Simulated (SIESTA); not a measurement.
**Al2Pd under changes of volume**

One of the cells (17.107 Å³/atom); the others are scaled copies at fixed shape and fractional positions:

```
CELL_PARAMETERS angstrom
0.00000 2.94954 2.94954
2.94954 0.00000 2.94954
2.94954 2.94954 0.00000
ATOMIC_POSITIONS crystal
Pd 0.00000 0.00000 0.00000
Al 0.75000 0.75000 0.75000
Al 0.25000 0.25000 0.25000
```

The cell comes from a database or a generator and needn't be the stable form of this composition.

- Program: SIESTA 5.4.2
- Functional: LDA
- Potentials or basis: PseudoDojo 0.4 standard (LDA files)
- Basis: DZP (energy shift 0.003 Ry; two zetas on semicore shells)
- Grid cutoff: 800 Ry
- Energy shift: 0.003 Ry
- k mesh: 8 × 8 × 8
- Occupations: fermi-dirac, width 0.05 eV
- Spin: no spin polarisation

```csv
volume (Å³/atom),energy over the lowest point (meV/atom),pressure (GPa)
16.080,10.20,5.3
16.423,2.11,2.4
16.765,0.00,-0.3
17.107,3.33,-2.7
17.449,11.46,-4.8
17.791,23.85,-6.7
18.133,?,?
```

Task: What does the run at 18.133 Å³/atom give?

Result: Energy over the lowest point 40.04 meV/atom; pressure -8.4 GPa.

Worked out: A Birch-Murnaghan fit of order 3 (a polynomial in V^(-2/3)) to the other rows has its minimum at 16.72 Å³/atom with B0 = V·E''(V) = 125 GPa and B' = 4.5. It gives 40.10 meV/atom at 18.133 Å³/atom, against the run's 40.04, and -dE/dV = -8.4 GPa, against -8.4.

Energies are extrapolated to zero smearing.

Caveats: the basis of atomic orbitals isn't converged, which shifts pressures, moduli and gaps.

Cost: 7 timed runs behind this (LDA single point; inputs of 3 atoms) took 85 s to 1.7 min of wall time each (median 92 s), on one thread of AMD EPYC 9R45 (Zen 5). Launch command of the longest: `siesta Al2Pd.fdf > Al2Pd.out 2>&1`. The hosts were shared with other jobs, which can slow a run.
